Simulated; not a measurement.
# Cu on a CoSi₂(111) slab cut from the Fm-3m phase: a probe moved over the surface at fixed height, part 3 of 3

How does the energy of Cu on a CoSi₂(111) slab cut from the Fm-3m phase (6 atoms of substrate and one adsorbate in a 1 × 1 cell) change over two coordinates at once? A grid of runs gives the map.

DFT PBE+D3(BJ), scalar-relativistic, plane waves, PAW. The steps go on from the part before.

### Step 9. Point (1/6, 2/6) of the map's two axes

input.yaml

```yaml
crystal:
  lattice:
    - [3.7509472838, 0.0, 0.0]
    - [-1.8754736419, 3.2484156361, 0.0]
    - [0.0, 0.0, 21.9234027988]
  atoms:
    - { symbol: Si, position: [0.0, 0.0, 0.1824534283] }
    - { symbol: Co, position: [0.6666666667, 0.3333333333, 0.2173777015] }
    - { symbol: Si, position: [0.3333333333, 0.6666666667, 0.2523019746] }
    - { symbol: Si, position: [0.6666666667, 0.3333333333, 0.3209237326] }
    - { symbol: Co, position: [0.3333333333, 0.6666666667, 0.3578303649] }
    - { symbol: Si, position: [0.0, 0.0, 0.3887810153] }
    - { symbol: Cu, position: [0.1666666667, 0.3333333333, 0.5301824222] }
basis:
  ecutwfc: 420
kpoints:
  mp_grid: { grid: [9, 9, 1] }
hamiltonian:
  xc: pbe
  pseudopotentials: { kind: paw, paw: { folder: soft_1 } }
  dispersion: d3bj
scf:
  occupations: { method: gaussian, width: 0.1 }
output:
  forces: true
  eigenvalues: true
efield:
  axis: 3
  dipole_correction: true
  ramp_width: 0.04
```

Started as:

```sh
> dft run input.yaml --threads 1 --pin off --max-ram 3072MiB --backend cpu --events-out ev --progress --plain --runs-dir out
```

Standard output:

```text
Warning: RAYON_NUM_THREADS=1 ignored (pool sized by the plan → 1); use --threads N
Engine: dft, aarch64-unknown-linux-gnu
Pseudopotentials: kind: paw
Pseudopotential: Si, paw, valence charge 4, recommended cutoff 420 eV (normal), <dir>
Pseudopotential: Co, paw, valence charge 17, recommended cutoff 420 eV (normal), <dir>
Pseudopotential: Cu, paw, valence charge 19, recommended cutoff 420 eV (normal), <dir>
Functional definition: PBE
  parameter kappa = 0.804
  parameter beta = 0.06672455060314922
  exchange = pbe_x(kappa = kappa, mu = beta*pi^2/3)
  correlation = pbe_c(beta = beta)
Crystal: 7 atoms, lattice volume = 267.129 Å³
Basis set: ecut = 420 eV, 5245 PW (Γ), exchange–correlation on 54×54×300 points (8 copies of the dense FFT grid, shifted against one another)
Bands: 42, of which v1, the nominal top of the filled ones, is band 35 counted from 1 (34 counted from 0)
Symmetry: 2 space group operations
Space group: Cm (ITA 8), of the structure as read, at distance tolerance 6.4e-5 Å
k-points: 25 of 81 (time reversal used)
Non-local potential: Si, projectors of the file, l = 0: 2, l = 1: 2, l = 2: 1
Non-local potential: Co, projectors of the file, l = 0: 3, l = 1: 2, l = 2: 3, l = 3: 1
Non-local potential: Cu, projectors of the file, l = 0: 3, l = 1: 2, l = 2: 3, l = 3: 1
PAW form: soft (Blöchl's): semilocal exchange-correlation on the pseudo side does not see the compensation charge
PAW one-centre angular grid: Si, 110 points (default); XC on 64 Gauss nodes
PAW one-centre angular grid: Co, 590 points (default); XC on 64 Gauss nodes
PAW one-centre angular grid: Cu, 590 points (default); XC on 64 Gauss nodes
Initial density: superposition of atomic densities (neutral atoms: chi_scale 0, normalization atom)
Initial wavefunctions: pseudopotential atomic-orbital guess
Functional: x = pbe(κ = 0.804, μ = 0.2195149727645171), c = pbe(β = 0.06672455060314922)
SCF iter   1: F=—  HF=-19436.664172 eV  |F-HF|=—  |Δ(HF+E_count)|=         —  Δρ=4.30e-1  dr2=1.24e3  ethr=3.10e-3  p=-0.000 e·Å  D=-8.32e-8 V/Å  ΔV_dip=0.00 eV  dr2_dipole=4.04e2  V_vac-E_F(+/−)=5.16/5.16 eV  ⟨swp⟩=10.8  Hψ=5600  notcnv=0
efield: sawtooth ramp at fractional position 0.8363 (placed from the atoms, in the widest stretch of the axis that holds none; the zero of the levels goes with the place), width 0.0400; the density the first Hamiltonian is built on has a dipole p = -0.000 e·Å; the dipole correction subtracts the counter field D = -8.32e-8 V/Å, which shifts the + side's vacuum level by +0.00 eV against the − side's; the planar-averaged density in the ramp window peaks in size at 1.1e-5 e/Å³
preconditioner: auto → LDOS  [metal: Δε(μ)=0.012 eV  Ē_g=6.746 eV  σ=0.100 eV  W_gap=0.07  n_scr=56 (ndim 8)  ℏωp=15.2 eV  f_vac=0.504  D(μ)=27.48/eV (n_scr^D=384)  β→1.0]
SCF iter   2: F=—  HF=-19433.550372 eV  |F-HF|=—  |Δ(HF+E_count)|=    3.11e0  Δρ=3.28e-1  dr2=2.92e2  ethr=3.10e-3  p=-0.010 e·Å  D=-6.71e-3 V/Å  ΔV_dip=0.15 eV  dr2_dipole=2.40e1  V_vac-E_F(+/−)=2.47/2.33 eV  ⟨swp⟩=8.6  Hψ=3422  notcnv=0  defer=8
SCF iter   3: F=—  HF=-19432.456891 eV  |F-HF|=—  |Δ(HF+E_count)|=    1.09e0  Δρ=2.74e-1  dr2=2.42e2  ethr=3.10e-3  p=0.030 e·Å  D=2.06e-2 V/Å  ΔV_dip=-0.45 eV  dr2_dipole=3.98e1  V_vac-E_F(+/−)=2.81/3.27 eV  ⟨swp⟩=5.8  Hψ=3097  notcnv=0  defer=42
SCF iter   4: F=—  HF=-19424.623051 eV  |F-HF|=—  |Δ(HF+E_count)|=    7.83e0  Δρ=1.05e-1  dr2=4.62e1  ethr=3.10e-3  p=0.066 e·Å  D=4.49e-2 V/Å  ΔV_dip=-0.99 eV  dr2_dipole=1.43e1  V_vac-E_F(+/−)=4.56/5.55 eV  ⟨swp⟩=5.8  Hψ=2675  notcnv=0  defer=40
SCF iter   5: F=—  HF=-19422.350456 eV  |F-HF|=—  |Δ(HF+E_count)|=    2.27e0  Δρ=5.32e-2  dr2=1.34e1  ethr=3.10e-3  p=0.052 e·Å  D=3.50e-2 V/Å  ΔV_dip=-0.77 eV  dr2_dipole=4.63e0  V_vac-E_F(+/−)=5.08/5.84 eV  ⟨swp⟩=4.0  Hψ=2299  notcnv=0  defer=42
SCF iter   6: F=—  HF=-19421.502080 eV  |F-HF|=—  |Δ(HF+E_count)|=   8.48e-1  Δρ=2.82e-2  dr2=1.99e0  ethr=3.10e-3  p=0.029 e·Å  D=1.95e-2 V/Å  ΔV_dip=-0.43 eV  dr2_dipole=2.76e-1  V_vac-E_F(+/−)=5.03/5.45 eV  ⟨swp⟩=3.5  Hψ=1793  notcnv=0  defer=43
SCF iter   7: F=—  HF=-19421.736152 eV  |F-HF|=—  |Δ(HF+E_count)|=   2.34e-1  Δρ=7.87e-2  dr2=3.07e1  ethr=2.88e-3  p=0.011 e·Å  D=7.71e-3 V/Å  ΔV_dip=-0.17 eV  dr2_dipole=8.54e0  V_vac-E_F(+/−)=4.59/4.76 eV  ⟨swp⟩=3.5  Hψ=1635  notcnv=0  defer=47  recentre
SCF iter   8: F=—  HF=-19421.875435 eV  |F-HF|=—  |Δ(HF+E_count)|=   1.39e-1  Δρ=3.91e-2  dr2=8.16e0  ethr=2.88e-3  p=0.015 e·Å  D=1.05e-2 V/Å  ΔV_dip=-0.23 eV  dr2_dipole=2.12e0  V_vac-E_F(+/−)=4.62/4.85 eV  ⟨swp⟩=3.9  Hψ=2716  notcnv=0  defer=44
SCF iter   9: F=—  HF=-19421.388405 eV  |F-HF|=—  |Δ(HF+E_count)|=   4.87e-1  Δρ=2.05e-2  dr2=1.68e0  ethr=2.88e-3  p=0.018 e·Å  D=1.20e-2 V/Å  ΔV_dip=-0.26 eV  dr2_dipole=3.97e-1  V_vac-E_F(+/−)=4.80/5.06 eV  ⟨swp⟩=2.4  Hψ=1728  notcnv=0  defer=42
SCF iter  10: F=—  HF=-19421.246116 eV  |F-HF|=—  |Δ(HF+E_count)|=   1.42e-1  Δρ=7.74e-3  dr2=2.35e-1  ethr=2.43e-3  p=0.016 e·Å  D=1.05e-2 V/Å  ΔV_dip=-0.23 eV  dr2_dipole=4.88e-2  V_vac-E_F(+/−)=4.79/5.02 eV  ⟨swp⟩=2.1  Hψ=1535  notcnv=0  defer=42
SCF iter  11: F=—  HF=-19421.231911 eV  |F-HF|=—  |Δ(HF+E_count)|=   1.42e-2  Δρ=1.37e-3  dr2=5.76e-3  ethr=3.41e-4  p=0.015 e·Å  D=1.00e-2 V/Å  ΔV_dip=-0.22 eV  dr2_dipole=1.21e-4  V_vac-E_F(+/−)=4.78/5.00 eV  ⟨swp⟩=2.3  Hψ=1345  notcnv=0  defer=42
SCF iter  12: F=—  HF=-19421.235441 eV  |F-HF|=—  |Δ(HF+E_count)|=   3.53e-3  Δρ=3.73e-3  dr2=4.56e-2  ethr=8.35e-6  p=0.016 e·Å  D=1.08e-2 V/Å  ΔV_dip=-0.24 eV  dr2_dipole=6.89e-3  V_vac-E_F(+/−)=4.75/4.99 eV  ⟨swp⟩=2.2  Hψ=1815  notcnv=0  defer=42
SCF iter  13: F=—  HF=-19421.231457 eV  |F-HF|=—  |Δ(HF+E_count)|=   3.98e-3  Δρ=6.37e-4  dr2=1.12e-3  ethr=8.35e-6  p=0.016 e·Å  D=1.11e-2 V/Å  ΔV_dip=-0.24 eV  dr2_dipole=2.06e-5  V_vac-E_F(+/−)=4.71/4.95 eV  ⟨swp⟩=2.9  Hψ=1741  notcnv=0  defer=42
SCF iter  14: F=—  HF=-19421.242863 eV  |F-HF|=—  |Δ(HF+E_count)|=   1.14e-2  Δρ=6.33e-3  dr2=1.89e-1  ethr=1.62e-6  p=0.017 e·Å  D=1.15e-2 V/Å  ΔV_dip=-0.25 eV  dr2_dipole=5.09e-2  V_vac-E_F(+/−)=4.67/4.92 eV  ⟨swp⟩=3.7  Hψ=2217  notcnv=0  defer=42  recentre
SCF iter  15: F=—  HF=-19421.231557 eV  |F-HF|=—  |Δ(HF+E_count)|=   1.13e-2  Δρ=4.24e-4  dr2=1.15e-3  ethr=1.62e-6  p=0.017 e·Å  D=1.17e-2 V/Å  ΔV_dip=-0.26 eV  dr2_dipole=3.54e-4  V_vac-E_F(+/−)=4.69/4.95 eV  ⟨swp⟩=3.2  Hψ=2364  notcnv=0  defer=42
SCF iter  16: F=—  HF=-19421.231591 eV  |F-HF|=—  |Δ(HF+E_count)|=   3.36e-5  Δρ=2.32e-4  dr2=1.97e-4  ethr=1.62e-6  p=0.017 e·Å  D=1.18e-2 V/Å  ΔV_dip=-0.26 eV  dr2_dipole=3.85e-5  V_vac-E_F(+/−)=4.69/4.95 eV  ⟨swp⟩=1.0  Hψ=1023  notcnv=0  defer=42
SCF iter  17: F=—  HF=-19421.231591 eV  |F-HF|=—  |Δ(HF+E_count)|=   7.80e-8  Δρ=5.83e-5  dr2=1.89e-5  ethr=2.86e-7  p=0.018 e·Å  D=1.19e-2 V/Å  ΔV_dip=-0.26 eV  dr2_dipole=1.67e-6  V_vac-E_F(+/−)=4.68/4.95 eV  ⟨swp⟩=2.0  Hψ=1184  notcnv=0  defer=42
SCF iter  18: F=—  HF=-19421.231599 eV  |F-HF|=—  |Δ(HF+E_count)|=   8.49e-6  Δρ=5.35e-5  dr2=1.69e-5  ethr=2.74e-8  p=0.018 e·Å  D=1.20e-2 V/Å  ΔV_dip=-0.26 eV  dr2_dipole=5.45e-6  V_vac-E_F(+/−)=4.68/4.95 eV  ⟨swp⟩=2.1  Hψ=1411  notcnv=0  defer=42
SCF iter  19: F=—  HF=-19421.231600 eV  |F-HF|=—  |Δ(HF+E_count)|=   5.49e-7  Δρ=1.57e-5  dr2=1.09e-6  ethr=2.44e-8  p=0.018 e·Å  D=1.20e-2 V/Å  ΔV_dip=-0.26 eV  dr2_dipole=2.93e-7  V_vac-E_F(+/−)=4.68/4.95 eV  ⟨swp⟩=1.2  Hψ=1016  notcnv=0  defer=42
SCF iter  20: F=-19421.231600 eV  HF=-19421.231600 eV  |F-HF|=1.09e-8  |Δ(HF+E_count)|=   1.16e-7  Δρ=3.67e-6  dr2=4.81e-8  ethr=1.45e-10  p=0.018 e·Å  D=1.20e-2 V/Å  ΔV_dip=-0.26 eV  dr2_dipole=1.48e-8  V_vac-E_F(+/−)=4.68/4.95 eV  ⟨swp⟩=17.9  Hψ=6361  notcnv=0
SCF 1 converged in 20 iterations: F = -19421.231600 eV  dr2 = 4.81e-8
SCF converged after 20 iterations
Free energy (F): -19421.231600 eV
Harris-Foulkes:  -19421.231600 eV  (|F-HF|=1.09e-8)
Internal energy: -19421.209770 eV  (E = F + TS)
E sigma→0 (E₀):  -19421.220685 eV
Entropy (-TS):   -0.021830 eV (-3.119 meV/atom)
Fermi energy:    1.216526 eV
Dipole field:    D = 0.012157 V/Å  (p = 0.017947 e·Å, saw-weighted, corrected)
Work function:   Φ+ = 4.6807 eV   Φ− = 4.9472 eV
Levels:          The Fermi level and band energies are counted from a zero that moves with the ramp; work functions are not
--- Per-component energies (eV) ---
  E_band       = -1757.660864
  E_kinetic    = 1017.729021
  E_local      = -56069.683041  (includes V_loc(G=0)·N_el)
  E_nonlocal   = 1871.089423
  E_hartree    = 26916.916168
  E_xc         = -478.111624
  E_vxc        = -515.837079  (∫ρ·V_xc dr)
  E_paw        = -7023.906475  (= ΣΔE_a)
  E_vpaw       = -1894.829054  (= ΣTr[D̂ρ^β])
  E_aug_tail   = 0.001075  (compensation charges beyond the density's cutoff)
  E_efield     = 0.000109  (sawtooth field / dipole correction)
  E_vefield    = 0.041822  (∫n·V_field dr)
  E_ewald      = 14346.935192
  E_disp       = -2.179617  (pairwise vdW)
  E_smearing   = -0.021830  (= −TS)
  E_closure    = -0.000000  (closes the sum)
  Σ components = -19421.231600   (vs F -19421.231600, Δ=0.00e0)
--- Forces (eV/Å), atoms counted from 1 ---
  atom   1  Si     0.00000000     0.00457329     0.39443543
  atom   2  Co     0.00000000     0.00239899    -0.53636994
  atom   3  Si     0.00000000    -0.00328650     0.18562565
  atom   4  Si     0.00000000    -0.01467801     0.04225838
  atom   5  Co     0.00000000    -0.04142476     0.25294769
  atom   6  Si     0.00000000     0.09707078     0.41320715
  atom   7  Cu     0.00000000    -0.04465306    -0.75218105
  max |Σ_I F_I| component: 7.67e-5 eV/Å
--- Band table (eV; the first three rows and the last of 25) ---
  k-point 0: bands = ["-109.5153", "-93.4344", "-93.4323", "-66.9650", "-66.9291", "-66.9227", "-56.7954", "-56.7830", "-56.7746", "-56.7707", "-56.7055", "-56.6860", "-11.3653", "-9.3403", "-5.9852", "-2.6342", "-2.6265", "-2.6182", "-2.3510", "-2.3505", "-1.7182", "-0.6053", "-0.6038", "-0.5867", "-0.2959", "-0.2910", "0.1195", "0.1837", "0.1845", "0.3057", "0.3247", "0.4534", "2.1848", "2.1891", "3.2313", "3.6918", "4.1041", "4.1099", "4.3023", "4.7751", "5.2582", "5.2589"]
  k-point 1: bands = ["-109.5153", "-93.4344", "-93.4323", "-66.9651", "-66.9291", "-66.9227", "-56.7956", "-56.7831", "-56.7748", "-56.7707", "-56.7055", "-56.6860", "-11.1971", "-9.1724", "-5.8946", "-3.2610", "-2.6160", "-2.6022", "-2.2335", "-2.1960", "-1.6259", "-0.8312", "-0.7004", "-0.4560", "-0.2582", "-0.2334", "0.0096", "0.1722", "0.2066", "0.2784", "0.3209", "0.4633", "1.4664", "1.8123", "2.8913", "3.3032", "3.5049", "3.6652", "4.2890", "4.8405", "5.1983", "5.7943"]
  k-point 2: bands = ["-109.5153", "-93.4344", "-93.4323", "-66.9652", "-66.9291", "-66.9227", "-56.7963", "-56.7833", "-56.7755", "-56.7709", "-56.7054", "-56.6860", "-10.6982", "-8.6797", "-5.6975", "-4.2358", "-3.1798", "-2.5679", "-1.9240", "-1.9095", "-1.6276", "-1.1144", "-0.8541", "-0.3784", "-0.2309", "-0.1896", "0.0168", "0.1685", "0.2218", "0.2634", "0.3113", "0.5050", "0.8469", "1.1280", "1.2098", "2.3648", "3.1755", "3.4100", "4.5548", "4.8485", "5.6225", "5.7969"]
  k-point 24: bands = ["-109.5153", "-93.4343", "-93.4322", "-66.9651", "-66.9293", "-66.9227", "-56.7962", "-56.7849", "-56.7754", "-56.7725", "-56.7053", "-56.6859", "-9.4153", "-7.4882", "-5.8529", "-5.6675", "-3.7102", "-3.3934", "-2.5977", "-1.6091", "-1.5407", "-1.1043", "-0.9320", "-0.4287", "-0.3273", "-0.2543", "-0.1605", "0.1235", "0.1680", "0.1877", "0.2301", "0.2975", "0.5741", "0.6521", "0.7312", "1.7169", "2.5972", "3.2690", "4.7516", "4.8784", "5.4895", "5.9824"]
```

Wall time 43 s (1 thread of Arm Neoverse V2, shared host); peak memory 0.54 GiB.

From the log: work function 4.68 eV (top face), 4.95 eV (bottom face); dipole along +c 0.018 e·Å per cell.

### Step 10. Point (1/6, 4/6) of the map's two axes

input.yaml: that of step 9 with these lines changed.

```diff
@@ -12,3 +12,3 @@
     - { symbol: Si, position: [0.0, 0.0, 0.3887810153] }
-    - { symbol: Cu, position: [0.1666666667, 0.3333333333, 0.5301824222] }
+    - { symbol: Cu, position: [0.1666666667, 0.6666666667, 0.5301824222] }
 basis:
```

Started as:

```sh
> dft run input.yaml --threads 1 --pin off --max-ram 3072MiB --backend cpu --events-out ev --progress --plain --runs-dir out
```

Standard output (excerpt; [...] marks lines left out):

```text
[...]
SCF converged after 17 iterations
Free energy (F): -19421.212039 eV
[...]
E sigma→0 (E₀):  -19421.201080 eV
Entropy (-TS):   -0.021917 eV (-3.131 meV/atom)
Fermi energy:    1.211328 eV
Dipole field:    D = 0.012173 V/Å  (p = 0.017970 e·Å, saw-weighted, corrected)
Work function:   Φ+ = 4.6909 eV   Φ− = 4.9578 eV
[...]
--- Forces (eV/Å), atoms counted from 1 ---
  atom   1  Si     0.00197621    -0.00109280     0.38894904
  atom   2  Co    -0.00124834    -0.00164853    -0.56531915
  atom   3  Si    -0.00227039     0.00010987     0.19809801
  atom   4  Si    -0.01067608     0.00141085    -0.00764765
  atom   5  Co    -0.03607611     0.00145265     0.38305318
  atom   6  Si     0.03451703    -0.02959981     0.31933157
  atom   7  Cu     0.01377677     0.02936786    -0.71653105
[...]
--- Band table (eV; the first three rows and the last of 41) ---
[...]
```

Wall time 59 s (1 thread of Arm Neoverse V2, shared host); peak memory 0.63 GiB.

This gives work function 4.69 eV (top face), 4.96 eV (bottom face); dipole along +c 0.018 e·Å per cell.

### Step 11. The run at (3/6, 2/6) of the map's two axes

input.yaml: that of step 10 with these lines changed.

```diff
@@ -12,3 +12,3 @@
     - { symbol: Si, position: [0.0, 0.0, 0.3887810153] }
-    - { symbol: Cu, position: [0.1666666667, 0.6666666667, 0.5301824222] }
+    - { symbol: Cu, position: [0.5, 0.3333333333, 0.5301824222] }
 basis:
```

Started as:

```sh
> dft run input.yaml --threads 1 --pin off --max-ram 3072MiB --backend cpu --events-out ev --progress --plain --runs-dir out
```

Standard output (excerpt; [...] marks lines left out):

```text
[...]
SCF converged after 15 iterations
Free energy (F): -19421.143047 eV
[...]
E sigma→0 (E₀):  -19421.131582 eV
Entropy (-TS):   -0.022931 eV (-3.276 meV/atom)
Fermi energy:    1.204699 eV
Dipole field:    D = 0.009628 V/Å  (p = 0.014213 e·Å, saw-weighted, corrected)
Work function:   Φ+ = 4.7362 eV   Φ− = 4.9473 eV
[...]
--- Forces (eV/Å), atoms counted from 1 ---
  atom   1  Si     0.00217146     0.00141657     0.39647935
  atom   2  Co     0.00607292     0.00100601    -0.55259215
  atom   3  Si     0.00027947    -0.00130772     0.18914477
  atom   4  Si     0.00273740    -0.00290813     0.01117351
  atom   5  Co     0.01684245    -0.01245415     0.23335899
  atom   6  Si     0.06086953     0.02555379     0.30025286
  atom   7  Cu    -0.08897408    -0.01130690    -0.57778264
[...]
--- Band table (eV; the first three rows and the last of 41) ---
[...]
```

Run time: 54 s. Hardware: 1 thread of Arm Neoverse V2, shared host; peak memory 0.63 GiB.

From the log: work function 4.74 eV (top face), 4.95 eV (bottom face); dipole along +c 0.014 e·Å per cell.

### Step 12. All points together

10 points were computed, 26 more follow by symmetry. Energies in meV, from the lowest computed point:

| position of Cu7 along the second surface vector, from above Si6 ↓, position of Cu7 along the first surface vector, from above Si6 → | 0/6 | 1/6 | 2/6 | 3/6 | 4/6 | 5/6 |
| --- | --- | --- | --- | --- | --- | --- |
| 5/6 | 24 | 45 | 64 | 64 | 45 | 24 |
| 4/6 | 73 | 64 | 59 | 64 | 73 | 78 |
| 3/6 | 98 | 64 | 64 | 98 | 133 | 133 |
| 2/6 | 73 | 45 | 73 | 133 | 164 | 133 |
| 1/6 | 24 | 24 | 78 | 133 | 133 | 78 |
| 0/6 | 0 | 24 | 73 | 98 | 73 | 24 |

Energy (meV) at eleven even steps along the easiest path on the interpolated surface, from (0/6, 0/6) of the map's two axes: 0, 18, 50, 60, 60, 59, 54, 41, 24, 8, 0.

### Step 13. Summary of results

This closing draws on all 3 parts.

| quantity | value |
| --- | --- |
| lowest point | the top site over a surface Si atom, (0/6, 0/6) of the map's two axes |
| highest computed point | (4/6, 2/6) of the map's two axes, 164 meV above the lowest |
| time for all points | 7.1 min on 1 thread, shared host |
| step 5, run with dr2_threshold 1.0e-11, mixing.algorithm anderson, mixing.beta 0.2, mixing.ndim 2, ecutwfc left out (against step 4) | 0.0 meV/atom |

In words: The lowest computed point is at the top site over a surface Si atom, (0/6, 0/6) of the map's two axes. The highest computed point, a threefold hollow over a third-layer Si atom, (4/6, 2/6) of the map's two axes, lies 164 meV above the lowest. On the interpolated surface the easiest way out of the lowest well to its copy in the next cell or period passes a barrier of about 60 meV. The runs have no spin polarisation, so an open-shell adsorbate far from the surface lies too high. The runs have no spin polarisation; a magnetic state may lie lower. The host is rigid and the atom is kept to this plane, so wells and barriers of the map are not those of diffusion. Spin polarisation is off in the runs that give these values; a magnetic solution could lie lower.
